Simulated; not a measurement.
# EuAgSb (P6_3/mmc): equation of state

Aim: energy against volume of EuAgSb in PBEsol, for its equilibrium volume and stiffness.

Program: an electronic-structure code. These are calculated values, not measurements. Logs are shortened: lines on timing, memory, paths and dates and some standing lists are left out, and cuts for length are marked.

**1. The crystal as given**

It takes space group P6_3/mmc (No. 194, hexagonal). The conventional cell has a = 4.755 Å, b = 4.755 Å, c = 8.283 Å, α = 90.00°, β = 90.00°, γ = 120.00°. Eu (site symmetry -3m) is surrounded by 6 Sb at 3.44 Å and 6 Ag at 3.44 Å. Sb (site symmetry -6m2) is surrounded by 3 Ag at 2.75 Å. Ag (site symmetry -6m2) has 3 Sb at 2.75 Å as nearest neighbours.

**2. Single point, PBEsol, collinear spin, ferromagnetic start, 25.41 Å³/atom (volume scaled by 0.94)**

input.yaml reads:

```yaml
crystal:
  lattice:
    - [4.6579319469, 0.0, 0.0]
    - [-2.3289659735, 4.0338873952, 0.0]
    - [0.0, 0.0, 8.1139117385]
  atoms:
    - { symbol: Eu, position: [0.0, 0.0, 0.5], spin: 7.0 }
    - { symbol: Eu, position: [0.0, 0.0, 0.0], spin: 7.0 }
    - { symbol: Sb, position: [0.6666666667, 0.3333333333, 0.75] }
    - { symbol: Sb, position: [0.3333333333, 0.6666666667, 0.25] }
    - { symbol: Ag, position: [0.6666666667, 0.3333333333, 0.25] }
    - { symbol: Ag, position: [0.3333333333, 0.6666666667, 0.75] }
hamiltonian:
  xc: pbesol
  pseudopotentials: { kind: paw }
magnetization:
  spin_polarized: true
kpoints:
  mp_grid: { grid: [7, 7, 4] }
scf:
  occupations: { method: fermi_dirac, width: 0.05 }
output:
  forces: true
  stress: true
  eigenvalues: true
```

Potentials or basis: built-in PAW.

Launch:

```console
> dft run input.yaml --threads 2 --pin off --max-ram 5632MiB --backend cpu --events-out ev --progress --plain --runs-dir out
```

The program printed:

```text
Warning: RAYON_NUM_THREADS=2 ignored (pool sized by the plan → 2); use --threads N
Engine: dft, aarch64-unknown-linux-gnu
Pseudopotentials: kind: paw
Pseudopotential: Eu, paw, valence charge 17, recommended cutoff 420 eV (normal), Eu.paw
Pseudopotential: Sb, paw, valence charge 15, recommended cutoff 420 eV (normal), Sb.paw
Pseudopotential: Ag, paw, valence charge 19, recommended cutoff 420 eV (normal), Ag.paw
Functional definition: PBEsol
  exchange = pbesol_x
  correlation = pbesol_c
Crystal: 6 atoms, lattice volume = 152.457 Å³
Basis set: ecut = 420 eV, 2997 PW (Γ), exchange–correlation on 64×64×120 points (8 copies of the dense FFT grid, shifted against one another)
Bands: 70, of which v1, the nominal top of the filled ones, is band 51 counted from 1 (50 counted from 0)
Symmetry: 24 space group operations
Space group: P63/mmc (ITA 194), of the structure as read, at distance tolerance 5.3e-5 Å
Magnetic group: BNS 194.263 (UNI 1493), of the structure as read, at distance tolerance 5.3e-5 Å
k-points: 24 of 196
Non-local potential: Eu, projectors of the file, l = 0: 3, l = 1: 2, l = 2: 2, l = 3: 3
Non-local potential: Sb, projectors of the file, l = 0: 2, l = 1: 2, l = 2: 2, l = 3: 2
Non-local potential: Ag, projectors of the file, l = 0: 3, l = 1: 2, l = 2: 2, l = 3: 1
PAW form: soft (Blöchl's): semilocal exchange-correlation on the pseudo side does not see the compensation charge
PAW frozen core: Eu, regenerated for the run's functional, and the local potential with it (the file was generated under x = pbe(κ = 0.804, μ = 0.2195149727645171), c = pbe(β = 0.06672455060314922))
PAW frozen core: Sb, regenerated for the run's functional, and the local potential with it (the file was generated under x = pbe(κ = 0.804, μ = 0.2195149727645171), c = pbe(β = 0.06672455060314922))
PAW frozen core: Ag, regenerated for the run's functional, and the local potential with it (the file was generated under x = pbe(κ = 0.804, μ = 0.2195149727645171), c = pbe(β = 0.06672455060314922))
PAW one-centre angular grid: Eu, 590 points (default); XC on 64 Gauss nodes
[... 29 lines left out ...]
Free energy (F): -45194.078365 eV
Harris-Foulkes:  -45194.078365 eV  (|F-HF|=4.90e-9)
Internal energy: -45194.049654 eV  (E = F + TS)
E sigma→0 (E₀):  -45194.064009 eV
Entropy (-TS):   -0.028711 eV (-4.785 meV/atom)
Fermi energy:    13.203704 eV
--- Per-component energies (eV) ---
  E_band       = -843.618489
  E_kinetic    = 2182.641928
  E_local      = -12255.397534  (includes V_loc(G=0)·N_el)
  E_nonlocal   = 1841.319950
  E_hartree    = 5361.215868
  E_xc         = -999.055564
  E_vxc        = -1073.259667  (∫ρ·V_xc dr)
  E_paw        = -29244.010223  (= ΣΔE_a)
  E_vpaw       = -2261.349565  (= ΣTr[D̂ρ^β])
  E_aug_tail   = 0.000581  (compensation charges beyond the density's cutoff)
  E_ewald      = -12083.247513
  E_core_change = 2.482854  (= ΣΔE_core)
  E_smearing   = -0.028711  (= −TS)
  E_closure    = -0.000000  (closes the sum)
  Σ components = -45194.078365   (vs F -45194.078365, Δ=0.00e0)
--- Forces (eV/Å), atoms counted from 1 ---
  atom   1  Eu    -0.00000000     0.00000000     0.00000000
  atom   2  Eu     0.00000000     0.00000000    -0.00000000
  atom   3  Sb     0.00000000     0.00000000    -0.00000000
  atom   4  Sb    -0.00000000    -0.00000000     0.00000000
  atom   5  Ag     0.00000000     0.00000000    -0.00000000
  atom   6  Ag    -0.00000000    -0.00000000     0.00000000
  max |Σ_I F_I| component: 5.55e-17 eV/Å
--- Stress (GPa, compression-positive) ---
        1.425549      -0.000000      -0.000000
       -0.000000       1.425549       0.000000
       -0.000000       0.000000      -0.829044
  P = ⅓ Tr σ = 0.6740 GPa (6.740 kbar)
--- Band table (eV; the first three rows and the last of 48) ---
  k-point 0 ↑: bands = ["-79.5332", "-79.5332", "-43.0640", "-43.0640", "-43.0640", "-43.0640", "-42.9781", "-42.9780", "-28.1594", "-28.1522", "-15.5325", "-15.5325", "-15.5320", "-15.5320", "-15.4742", "-15.4742", "-15.4740", "-15.4740", "-15.4588", "-15.4584", "-7.1203", "-6.9147", "-6.9147", "-6.9043", "-6.8927", "-6.8927", "2.5070", "3.2863", "7.0559", "7.0559", "7.2274", "7.2274", "7.8751", "7.8751", "7.9410", "8.0642", "8.0642", "8.4752", "8.6621", "11.9408", "11.9408", "12.0786", "12.4943", "12.4943", "12.6616", "12.8490", "12.8494", "12.8494", "12.8597", "12.9206", "12.9206", "12.9384", "12.9384", "12.9463", "12.9487", "13.2750", "13.4168", "13.9611", "13.9611", "14.0685", "14.0940", "14.0940", "14.1785", "14.9980", "14.9980", "16.5928", "16.5928", "17.2234", "17.2234", "17.6211"]
  k-point 1 ↑: bands = ["-79.5332", "-79.5332", "-43.0640", "-43.0640", "-43.0640", "-43.0640", "-42.9781", "-42.9780", "-28.1584", "-28.1532", "-15.5324", "-15.5324", "-15.5321", "-15.5321", "-15.4742", "-15.4742", "-15.4740", "-15.4740", "-15.4587", "-15.4585", "-7.0896", "-6.9369", "-6.9115", "-6.9115", "-6.8960", "-6.8960", "2.6097", "3.1581", "7.0810", "7.0810", "7.2022", "7.2022", "7.9005", "7.9005", "7.9418", "8.0338", "8.0338", "8.1334", "9.3513", "11.5115", "12.0438", "12.0438", "12.4461", "12.4461", "12.6831", "12.8352", "12.8557", "12.8579", "12.8579", "12.9176", "12.9176", "12.9466", "12.9484", "12.9597", "12.9597", "12.9991", "13.5370", "13.5442", "13.5442", "14.1398", "14.2875", "14.2875", "14.9536", "15.6476", "15.6476", "15.7063", "15.7063", "16.8498", "17.3024", "17.8253"]
  k-point 2 ↑: bands = ["-79.5332", "-79.5332", "-43.0640", "-43.0640", "-43.0640", "-43.0640", "-42.9781", "-42.9781", "-28.1558", "-28.1558", "-15.5322", "-15.5322", "-15.5322", "-15.5322", "-15.4741", "-15.4741", "-15.4741", "-15.4741", "-15.4586", "-15.4586", "-7.0142", "-7.0142", "-6.9037", "-6.9037", "-6.9037", "-6.9037", "2.8714", "2.8714", "7.1415", "7.1415", "7.1415", "7.1415", "7.9647", "7.9647", "7.9647", "7.9647", "7.9746", "7.9746", "10.4036", "10.4036", "12.2748", "12.2748", "12.2748", "12.2748", "12.7488", "12.7488", "12.8814", "12.8814", "12.8829", "12.8829", "12.8829", "12.8829", "12.9475", "12.9475", "13.1264", "13.1264", "13.1264", "13.1264", "13.9254", "13.9254", "14.8410", "14.8410", "14.8410", "14.8410", "15.9383", "15.9383", "16.7502", "16.7502", "16.7502", "16.7502"]
  k-point 23 ↓: bands = ["-79.5323", "-79.5323", "-43.0642", "-43.0642", "-43.0640", "-43.0640", "-42.9759", "-42.9759", "-25.1021", "-25.1021", "-15.5435", "-15.5435", "-15.5423", "-15.5423", "-15.4856", "-15.4856", "-15.4853", "-15.4853", "-15.4674", "-15.4674", "-4.7214", "-4.7214", "-4.7138", "-4.7138", "-4.6848", "-4.6848", "3.5633", "3.5633", "7.5116", "7.5116", "7.7494", "7.7494", "7.8000", "7.8000", "7.9709", "7.9709", "8.2970", "8.2970", "8.9761", "8.9761", "10.0139", "10.0139", "11.9055", "11.9055", "13.8820", "13.8820", "16.1012", "16.1012", "16.5743", "16.5743", "17.0645", "17.0645", "17.3878", "17.3878", "17.4357", "17.4357", "17.5053", "17.5053", "17.5507", "17.5507", "17.6692", "17.6692", "17.7012", "17.7012", "17.8919", "17.8919", "18.1020", "18.1020", "18.8212", "18.8212"]
```

Wall time 31 s (2 threads of Arm Neoverse V2, shared host); peak memory 0.74 GiB.

What came out:

* Free energy: -45194.0784 eV
* Pressure: 0.7 GPa
* Band gap on the k mesh: none (metal or under the smearing width)
* Net moment: 14.00 μB per cell
* Absolute moment: 14.24 μB per cell
* Site moments: Eu +6.83; Sb -0.04; Ag +0.00 μB

Caveat: spin-orbit coupling is left out, which moves the levels of the heavy elements; without U or exact exchange the f levels are misplaced, which can close gaps and shift moments and volumes; the PAW data sets come from PBE, with cores solved anew for the run's functional, which leaves a small shift of forces and pressure.

**3. Single point, PBEsol, collinear spin, ferromagnetic start, 25.95 Å³/atom (volume scaled by 0.96)**

input.yaml, as its differences from that of step 2:

```diff
@@ -2,5 +2,5 @@
   lattice:
-    - [4.6579319469, 0.0, 0.0]
-    - [-2.3289659735, 4.0338873952, 0.0]
-    - [0.0, 0.0, 8.1139117385]
+    - [4.6907353654, 0.0, 0.0]
+    - [-2.3453676827, 4.0622959889, 0.0]
+    - [0.0, 0.0, 8.1710538447]
   atoms:
```

Potentials or basis: built-in PAW.

Launch:

```console
> dft run input.yaml --threads 2 --pin off --max-ram 5632MiB --backend cpu --events-out ev --progress --plain --runs-dir out
```

Wall time 31 s (2 threads of Arm Neoverse V2, shared host); peak memory 0.75 GiB.

It converged, with:

```
Free energy            : -45194.0789 eV
Pressure               : -0.6 GPa
Band gap on the k mesh : none (metal or under the smearing width)
Net moment             : 14.00 μB per cell
Absolute moment        : 14.24 μB per cell
Site moments           : Eu +6.83; Sb -0.04; Ag +0.00 μB
```

Caveat: spin-orbit coupling is left out, which moves the levels of the heavy elements; without U or exact exchange the f levels are misplaced, which can close gaps and shift moments and volumes; the PAW data sets come from PBE, with cores solved anew for the run's functional, which leaves a small shift of forces and pressure.

(Part 1 of 2 ends here.)
